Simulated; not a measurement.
# SiP2: one candidate structure, part 2 of 3

Aim: relax SiP2 from this start, structure listed in a database for this formula (Pbam, No. 55), and see where it ends.

DFT PBE, scalar-relativistic, plane waves, PAW. The steps go on from the part before.

### 3 Relaxing cell and atoms

Contents of input.yaml:

```yaml
crystal:
  lattice:
    - [10.19462847, 0.0, 0.0]
    - [0.0, 14.98396604, 0.0]
    - [0.0, 0.0, 3.44067778]
  atoms:
    - { symbol: Si, position: [0.58876813, 0.8399762, 0.0] }
    - { symbol: Si, position: [0.41123187, 0.1600238, 0.0] }
    - { symbol: Si, position: [0.08876813, 0.6600238, 0.0] }
    - { symbol: Si, position: [0.91123187, 0.3399762, 0.0] }
    - { symbol: Si, position: [0.80551943, 0.73215532, 0.5] }
    - { symbol: Si, position: [0.19448057, 0.26784468, 0.5] }
    - { symbol: Si, position: [0.30551943, 0.76784468, 0.5] }
    - { symbol: Si, position: [0.69448057, 0.23215532, 0.5] }
    - { symbol: P, position: [0.67155813, 0.7005571, 0.0] }
    - { symbol: P, position: [0.32844187, 0.2994429, 0.0] }
    - { symbol: P, position: [0.17155813, 0.7994429, 0.0] }
    - { symbol: P, position: [0.82844187, 0.2005571, 0.0] }
    - { symbol: P, position: [0.75947576, 0.93726933, 0.0] }
    - { symbol: P, position: [0.24052424, 0.06273067, 0.0] }
    - { symbol: P, position: [0.25947576, 0.56273067, 0.0] }
    - { symbol: P, position: [0.74052424, 0.43726933, 0.0] }
    - { symbol: P, position: [0.87447453, 0.88017858, 0.5] }
    - { symbol: P, position: [0.12552547, 0.11982142, 0.5] }
    - { symbol: P, position: [0.37447453, 0.61982142, 0.5] }
    - { symbol: P, position: [0.62552547, 0.38017858, 0.5] }
    - { symbol: P, position: [0.9591534, 0.62353816, 0.5] }
    - { symbol: P, position: [0.0408466, 0.37646184, 0.5] }
    - { symbol: P, position: [0.4591534, 0.87646184, 0.5] }
    - { symbol: P, position: [0.5408466, 0.12353816, 0.5] }
basis:
  ecutwfc: 420
kpoints:
  mp_grid: { grid: [4, 2, 8] }
hamiltonian:
  xc: pbe
scf:
  occupations: { method: gaussian, width: 0.02 }
output:
  forces: true
  stress: true
  eigenvalues: true
relax:
  adjacent_minimum: "off"
  f_tol: 0.01
  max_steps: 80
  cell: { stress_tol: 0.05 }
```

Run with:

```console
$ dft run input.yaml --threads 1 --pin off --max-ram 2560MiB --backend cpu --events-out ev --progress --plain --runs-dir out
```

Output:

```text
Warning: RAYON_NUM_THREADS=1 ignored (pool sized by the plan → 1); use --threads N
Engine: dft, x86_64-unknown-linux-gnu
Pseudopotentials: kind: paw
Pseudopotential: Si, paw, valence charge 4, recommended cutoff 420 eV (normal), Si.paw
Pseudopotential: P, paw, valence charge 5, recommended cutoff 420 eV (normal), P.paw
Functional definition: PBE
  parameter kappa = 0.804
  parameter beta = 0.06672455060314922
  exchange = pbe_x(kappa = kappa, mu = beta*pi^2/3)
  correlation = pbe_c(beta = beta)
Crystal: 24 atoms, lattice volume = 525.584 Å³
Basis set: ecut = 420 eV, 10267 PW (Γ), exchange–correlation on 144×216×48 points (8 copies of the dense FFT grid, shifted against one another)
Bands: 80, of which v1, the nominal top of the filled ones, is band 56 counted from 1 (55 counted from 0)
Symmetry: 8 space group operations
Space group: Pbam (ITA 55), of the structure as read, at distance tolerance 8.1e-5 Å
k-points: 30 of 64
Non-local potential: Si, projectors of the file, l = 0: 2, l = 1: 2, l = 2: 2
Non-local potential: P, projectors of the file, l = 0: 2, l = 1: 2, l = 2: 2
PAW form: soft (Blöchl's): semilocal exchange-correlation on the pseudo side does not see the compensation charge
PAW one-centre angular grid: Si, 110 points (default); XC on 64 Gauss nodes
PAW one-centre angular grid: P, 110 points (default); XC on 64 Gauss nodes
Initial density: superposition of atomic densities (neutral atoms: chi_scale 0, normalization atom), corrected by the library's trained network
Initial wavefunctions: pseudopotential atomic-orbital guess
Functional: x = pbe(κ = 0.804, μ = 0.2195149727645171), c = pbe(β = 0.06672455060314922)
SCF iter   1: F=—  HF=-17180.769046 eV  |F-HF|=—  |Δ(HF+E_count)|=         —  Δρ=2.03e-3  dr2=3.17e-2  ethr=1.77e-3  ⟨swp⟩=9.1  Hψ=14271  notcnv=0  defer=137
preconditioner: auto → Resta (q_TF=auto, 2.109 Å⁻¹)  ε∞=4.9  [insulator: Δε(μ)=1.313 eV  Ē_g=8.735 eV  σ=0.020 eV  W_gap=1.00  n_scr=86 (ndim 8)  ℏωp=17.1 eV  f_vac=0.028  D(μ)=0.00/eV (n_scr^D=0)  ε∞_Penn≈4.9]
SCF iter   2: F=—  HF=-17180.767618 eV  |F-HF|=—  |Δ(HF+E_count)|=   1.43e-3  Δρ=1.09e-3  dr2=7.42e-3  ethr=2.83e-5  ⟨swp⟩=2.9  Hψ=4298  notcnv=0  defer=563
SCF iter   3: F=—  HF=-17180.769318 eV  |F-HF|=—  |Δ(HF+E_count)|=   1.70e-3  Δρ=2.63e-4  dr2=9.54e-4  ethr=6.62e-6  ⟨swp⟩=2.4  Hψ=3436  notcnv=0  defer=563
SCF iter   4: F=—  HF=-17180.769622 eV  |F-HF|=—  |Δ(HF+E_count)|=   3.04e-4  Δρ=9.54e-5  dr2=1.15e-4  ethr=8.51e-7  ⟨swp⟩=2.2  Hψ=3104  notcnv=0  defer=563
SCF iter   5: F=—  HF=-17180.769712 eV  |F-HF|=—  |Δ(HF+E_count)|=   8.98e-5  Δρ=3.37e-5  dr2=1.63e-5  ethr=1.03e-7  ⟨swp⟩=2.0  Hψ=3203  notcnv=0  defer=563
SCF iter   6: F=—  HF=-17180.769856 eV  |F-HF|=—  |Δ(HF+E_count)|=   1.44e-4  Δρ=9.46e-6  dr2=8.44e-7  ethr=1.46e-8  ⟨swp⟩=2.8  Hψ=4401  notcnv=0  defer=563
SCF iter   7: F=—  HF=-17180.769857 eV  |F-HF|=—  |Δ(HF+E_count)|=   6.81e-7  Δρ=3.37e-6  dr2=1.61e-7  ethr=7.54e-10  ⟨swp⟩=2.1  Hψ=3346  notcnv=0  defer=563
SCF iter   8: F=-17180.769857 eV  HF=-17180.769857 eV  |F-HF|=3.38e-9  |Δ(HF+E_count)|=   5.00e-8  Δρ=1.28e-6  dr2=2.41e-8  ethr=8.93e-11  ⟨swp⟩=16.3  Hψ=15432  notcnv=0
SCF 1 converged in 8 iterations: F = -17180.769857 eV  dr2 = 2.41e-8
relax step   1: F+E_penalty+E_count = -17180.76985669 eV  Δ(F+E_penalty+E_count) = +0.000e0 eV  max|allowed force component| = 3.145e-1 eV/Å  Δτ_max = 0.0000 Å  P = +1.817 GPa  Ω = 525.584 Å³  (8 SCF iters, dr2 threshold 1.00e-7 eV, accepted)
[... from here on, the SCF cycles and remarks between the steps are left out ...]
relax step   2: F+E_penalty+E_count = -17180.85676263 eV  Δ(F+E_penalty+E_count) = -8.691e-2 eV  max|allowed force component| = 1.125e-1 eV/Å  Δτ_max = 0.0489 Å  P = +0.688 GPa  Ω = 540.520 Å³  energy of the carried Pulay correction = -1.677e-3 eV  (6 SCF iters, dr2 threshold 2.40e-6 eV, accepted)
relax step   3: F+E_penalty+E_count = -17180.87369448 eV  Δ(F+E_penalty+E_count) = -1.693e-2 eV  max|allowed force component| = 2.192e-2 eV/Å  Δτ_max = 0.0553 Å  P = -0.186 GPa  Ω = 555.605 Å³  energy of the carried Pulay correction = -3.323e-3 eV  (7 SCF iters, dr2 threshold 2.16e-6 eV, accepted)
relax step   4: F+E_penalty+E_count = -17180.87860611 eV  Δ(F+E_penalty+E_count) = -4.912e-3 eV  max|allowed force component| = 2.674e-2 eV/Å  Δτ_max = 0.0146 Å  P = -0.080 GPa  Ω = 556.655 Å³  energy of the carried Pulay correction = -3.436e-3 eV  (5 SCF iters, dr2 threshold 7.42e-7 eV, accepted)
relax step   5: F+E_penalty+E_count = -17180.87934644 eV  Δ(F+E_penalty+E_count) = -7.403e-4 eV  max|allowed force component| = 1.906e-2 eV/Å  Δτ_max = 0.0213 Å  P = +0.028 GPa  Ω = 559.701 Å³  energy of the carried Pulay correction = -3.762e-3 eV  (7 SCF iters, dr2 threshold 4.47e-8 eV, accepted)
relax step   6: F+E_penalty+E_count = -17180.87949233 eV  Δ(F+E_penalty+E_count) = -1.459e-4 eV  max|allowed force component| = 2.485e-3 eV/Å  Δτ_max = 0.0052 Å  P = +0.000 GPa  Ω = 560.893 Å³  energy of the carried Pulay correction = -3.890e-3 eV  (6 SCF iters, dr2 threshold 2.27e-8 eV, accepted)
relax step   7: F+E_penalty+E_count = -17180.88818189 eV  Δ(F+E_penalty+E_count) = -8.690e-3 eV  max|allowed force component| = 2.789e-3 eV/Å  Δτ_max = 0.0000 Å  P = +0.031 GPa  Ω = 560.893 Å³  stress off target by 5.56e-2 GPa  SCF on the basis re-selected at this cell (its energy is not comparable with the rows above)  (5 SCF iters)
relax step   8: F+E_penalty+E_count = -17180.88902790 eV  Δ(F+E_penalty+E_count) = -8.460e-4 eV  max|allowed force component| = 4.711e-3 eV/Å  Δτ_max = 0.0194 Å  P = +0.011 GPa  Ω = 564.968 Å³  energy of the carried Pulay correction = -4.468e-4 eV  (7 SCF iters, dr2 threshold 7.73e-9 eV, accepted)
relax step   9: F+E_penalty+E_count = -17180.88910709 eV  Δ(F+E_penalty+E_count) = -7.920e-5 eV  max|allowed force component| = 3.647e-3 eV/Å  Δτ_max = 0.0237 Å  P = +0.014 GPa  Ω = 569.464 Å³  energy of the carried Pulay correction = -9.870e-4 eV  (9 SCF iters, accepted)
relax step  10: F+E_penalty+E_count = -17180.88903739 eV  Δ(F+E_penalty+E_count) = +6.970e-5 eV  max|allowed force component| = 1.305e-3 eV/Å  Δτ_max = 0.0066 Å  P = +0.003 GPa  Ω = 570.474 Å³  energy of the carried Pulay correction = -1.116e-3 eV  (8 SCF iters, accepted)
relax step  11: F+E_penalty+E_count = -17180.89034321 eV  Δ(F+E_penalty+E_count) = -1.306e-3 eV  max|allowed force component| = 1.223e-3 eV/Å  Δτ_max = 0.0000 Å  P = +0.004 GPa  Ω = 570.474 Å³  stress off target by 8.49e-3 GPa  SCF on the basis re-selected at this cell (its energy is not comparable with the rows above)  (5 SCF iters)
basis re-selected at this cell: Δ(F+E_penalty+E_count) = -1.306e-3 eV, ΔP = +0.001 GPa vs the last step (what re-selecting the basis moved, of the pressure what is left beyond the Pulay correction that the steps carried, after the strain that the cell walked since its last selection, with what the two solves' SCF thresholds leave and, on support functions, any second-order correction that the steps lacked; it is no measure of the basis error at this ecutwfc). This SCF's stress stands 8.49e-3 GPa from its target on what of the cell is left free (relax.cell.stress_tol is 5.00e-2 GPa) and its largest allowed force component is 1.22e-3 eV/Å (relax.f_tol is 1.00e-2 eV/Å): within both
SCF converged after 5 iterations
Free energy (F): -17180.890343 eV
Harris-Foulkes:  -17180.890343 eV  (|F-HF|=1.82e-11)
Internal energy: -17180.890343 eV  (E = F + TS)
E sigma→0 (E₀):  -17180.890343 eV
Fermi energy:    4.725707 eV
--- Per-component energies (eV) ---
  E_band       = -138.510367
  E_kinetic    = 1439.923870
  E_local      = -2683.350688  (includes V_loc(G=0)·N_el)
  E_nonlocal   = 748.423149
  E_hartree    = 917.955906
  E_xc         = -1420.743834
  E_vxc        = -1339.409713  (∫ρ·V_xc dr)
  E_paw        = -13211.221104  (= ΣΔE_a)
  E_vpaw       = -140.009138  (= ΣTr[D̂ρ^β])
  E_aug_tail   = 0.000102  (compensation charges beyond the density's cutoff)
  E_ewald      = -2971.877743
  E_smearing   = -0.000000  (= −TS)
  E_closure    = 0.000000  (closes the sum)
  Σ components = -17180.890343   (vs F -17180.890343, Δ=0.00e0)
--- Forces (eV/Å), atoms counted from 1 ---
  atom   1  Si    -0.00064723     0.00036103     0.00000000
  atom   2  Si     0.00064723    -0.00036103    -0.00000000
  atom   3  Si    -0.00064723    -0.00036103     0.00000000
  atom   4  Si     0.00064723     0.00036103    -0.00000000
  atom   5  Si    -0.00000732     0.00071536     0.00000000
  atom   6  Si     0.00000732    -0.00071536    -0.00000000
  atom   7  Si    -0.00000732    -0.00071536     0.00000000
  atom   8  Si     0.00000732     0.00071536    -0.00000000
  atom   9  P      0.00064635    -0.00122277    -0.00000000
  atom  10  P     -0.00064635     0.00122277     0.00000000
  atom  11  P      0.00064635     0.00122277    -0.00000000
  atom  12  P     -0.00064635    -0.00122277     0.00000000
  atom  13  P      0.00052509    -0.00034074    -0.00000000
  atom  14  P     -0.00052509     0.00034074     0.00000000
  atom  15  P      0.00052509     0.00034074    -0.00000000
  atom  16  P     -0.00052509    -0.00034074     0.00000000
  atom  17  P      0.00024989     0.00088309    -0.00000000
  atom  18  P     -0.00024989    -0.00088309     0.00000000
  atom  19  P      0.00024989    -0.00088309    -0.00000000
  atom  20  P     -0.00024989     0.00088309     0.00000000
  atom  21  P      0.00081903    -0.00020219    -0.00000000
  atom  22  P     -0.00081903     0.00020219     0.00000000
  atom  23  P      0.00081903     0.00020219    -0.00000000
  atom  24  P     -0.00081903    -0.00020219     0.00000000
  max |Σ_I F_I| component: 2.17e-19 eV/Å
--- Stress (GPa, compression-positive) ---
        0.003851       0.000000      -0.000000
        0.000000       0.008486      -0.000000
       -0.000000      -0.000000       0.000642
  P = ⅓ Tr σ = 0.0043 GPa (0.043 kbar)
--- Band table (eV; the first three rows and the last of 30) ---
  k-point 0: bands = ["-9.4493", "-9.4268", "-9.1248", "-9.1179", "-7.9767", "-7.9620", "-7.9194", "-7.8872", "-7.5656", "-7.5495", "-6.6313", "-6.5936", "-4.2561", "-4.2250", "-3.6290", "-3.5533", "-2.4357", "-2.3778", "-2.3541", "-2.3020", "-1.4367", "-1.3534", "-1.0664", "-0.9644", "0.4066", "0.5072", "0.7170", "0.7688", "1.3443", "1.3589", "1.5349", "1.5407", "1.7356", "1.7448", "1.8102", "2.2346", "2.3932", "2.3980", "2.4044", "2.4624", "2.6222", "2.6378", "2.7695", "2.7731", "2.8169", "2.8239", "2.8338", "3.0794", "3.1252", "3.1846", "3.3248", "3.4844", "3.4996", "3.5637", "3.8534", "3.9691", "5.5079", "5.5576", "5.5794", "5.5803", "6.4226", "6.5421", "6.7735", "6.7975", "6.9012", "7.2539", "7.3227", "7.3875", "7.5637", "7.5945", "7.5978", "7.7373", "7.7723", "7.8574", "7.9071", "7.9686", "8.0519", "8.2914", "8.4712", "8.6227"]
[... 3 lines left out ...]
--- Relaxed structure (9 steps of the walk, 9 accepted, 2 SCFs on fresh bases) ---
  F+E_penalty+E_count = -17180.89034321 eV   max|allowed force component| = 1.223e-3 eV/Å   (the final SCF, on the basis selected at the relaxed cell)
  cell:  # Å, volume = 570.4739 Å³
    - [10.290033749876972, -7.177169056634303e-33, -3.7235438162802636e-33]
    - [-1.0548933462795163e-32, 16.051574937578334, -3.5759096484051397e-34]
    - [-1.541514304070987e-33, -8.211145725844942e-35, 3.453833142496386]
  atoms:
    - { symbol: Si, position: [0.5942106444641992, 0.8322450720596491, -5.5585937398839645e-34] }
    - { symbol: Si, position: [0.4057893555358006, 0.16775492794035063, 5.076707755854872e-34] }
    - { symbol: Si, position: [0.09421064446419913, 0.6677549279403507, -6.398522139615158e-34] }
    - { symbol: Si, position: [0.905789355535801, 0.3322450720596493, 7.315412261140463e-34] }
    - { symbol: Si, position: [0.8104005494856539, 0.7324062434546393, 0.5] }
    - { symbol: Si, position: [0.18959945051434615, 0.2675937565453605, 0.5] }
    - { symbol: Si, position: [0.3104005494856537, 0.7675937565453606, 0.5] }
    - { symbol: Si, position: [0.689599450514346, 0.23240624345463945, 0.5] }
    - { symbol: P, position: [0.6764418830029411, 0.7009701496518232, -8.217420630139853e-34] }
    - { symbol: P, position: [0.3235581169970589, 0.29902985034817664, 4.796800884356037e-34] }
    - { symbol: P, position: [0.17644188300294114, 0.7990298503481768, -4.019320463771426e-34] }
    - { symbol: P, position: [0.8235581169970586, 0.20097014965182328, 9.134868976642674e-34] }
    - { symbol: P, position: [0.7628362447425657, 0.9247977959545884, -1.1436027581280135e-33] }
    - { symbol: P, position: [0.23716375525743402, 0.07520220404541143, -1.080591056371019e-34] }
    - { symbol: P, position: [0.2628362447425659, 0.5752022040454114, 6.196169448363997e-34] }
    - { symbol: P, position: [0.737163755257434, 0.4247977959545885, 1.3892741599370449e-33] }
    - { symbol: P, position: [0.8791088419331713, 0.8711898376803938, 0.5] }
    - { symbol: P, position: [0.12089115806682843, 0.12881016231960596, 0.5] }
    - { symbol: P, position: [0.37910884193317157, 0.628810162319606, 0.5] }
    - { symbol: P, position: [0.6208911580668285, 0.37118983768039404, 0.5] }
    - { symbol: P, position: [0.9653227025360062, 0.6309420003013665, 0.5] }
    - { symbol: P, position: [0.03467729746399362, 0.3690579996986335, 0.5] }
    - { symbol: P, position: [0.46532270253600616, 0.8690579996986335, 0.5] }
    - { symbol: P, position: [0.5346772974639936, 0.13094200030136652, 0.5] }
```

It took 30 min on 1 thread of Intel Xeon Platinum 8259CL at 2.50GHz (Skylake/Cascade Lake), shared host; peak memory 1.4 GiB.

The steps of the relaxation:

```csv
step,energy from step 1 (eV/cell),largest force component (eV/Å),pressure (GPa),volume (Å³)
1,0.0000,0.3145,1.82,525.58
2,-0.0869,0.1125,0.69,540.52
3,-0.1038,0.0219,-0.19,555.61
4,-0.1087,0.0267,-0.08,556.65
5,-0.1095,0.0191,0.03,559.70
6,-0.1096,0.0025,0.00,560.89
7,-0.1183,0.0028,0.03,560.89
8,-0.1192,0.0047,0.01,564.97
9,-0.1192,0.0036,0.01,569.46
10,-0.1192,0.0013,0.00,570.47
11,-0.1205,0.0012,0.00,570.47
```

Step 1 is the start. Steps 7, 11 each repeat the geometry before them on a plane-wave basis chosen anew, so the energy can jump there without any move.

|  | before | after | change |
| --- | --- | --- | --- |
| a (Å) | 10.195 | 10.290 | +0.9 % |
| b (Å) | 14.984 | 16.052 | +7.1 % |
| c (Å) | 3.441 | 3.454 | +0.4 % |
| volume (Å³/atom) | 21.90 | 23.77 | +8.5 % |
| shortest distance (Å) | 2.237 | 2.256 | +0.9 % |
| space group (0.01 Å) | Pbam | Pbam | same |

The end holds layers, chains or molecules that no bond joins, and this functional has no dispersion term, so the space between them comes out too large.

Forces and stress were held to the start's 8 operations: a distortion of lower symmetry was not tested.

(Part 2 of 3 ends here.)
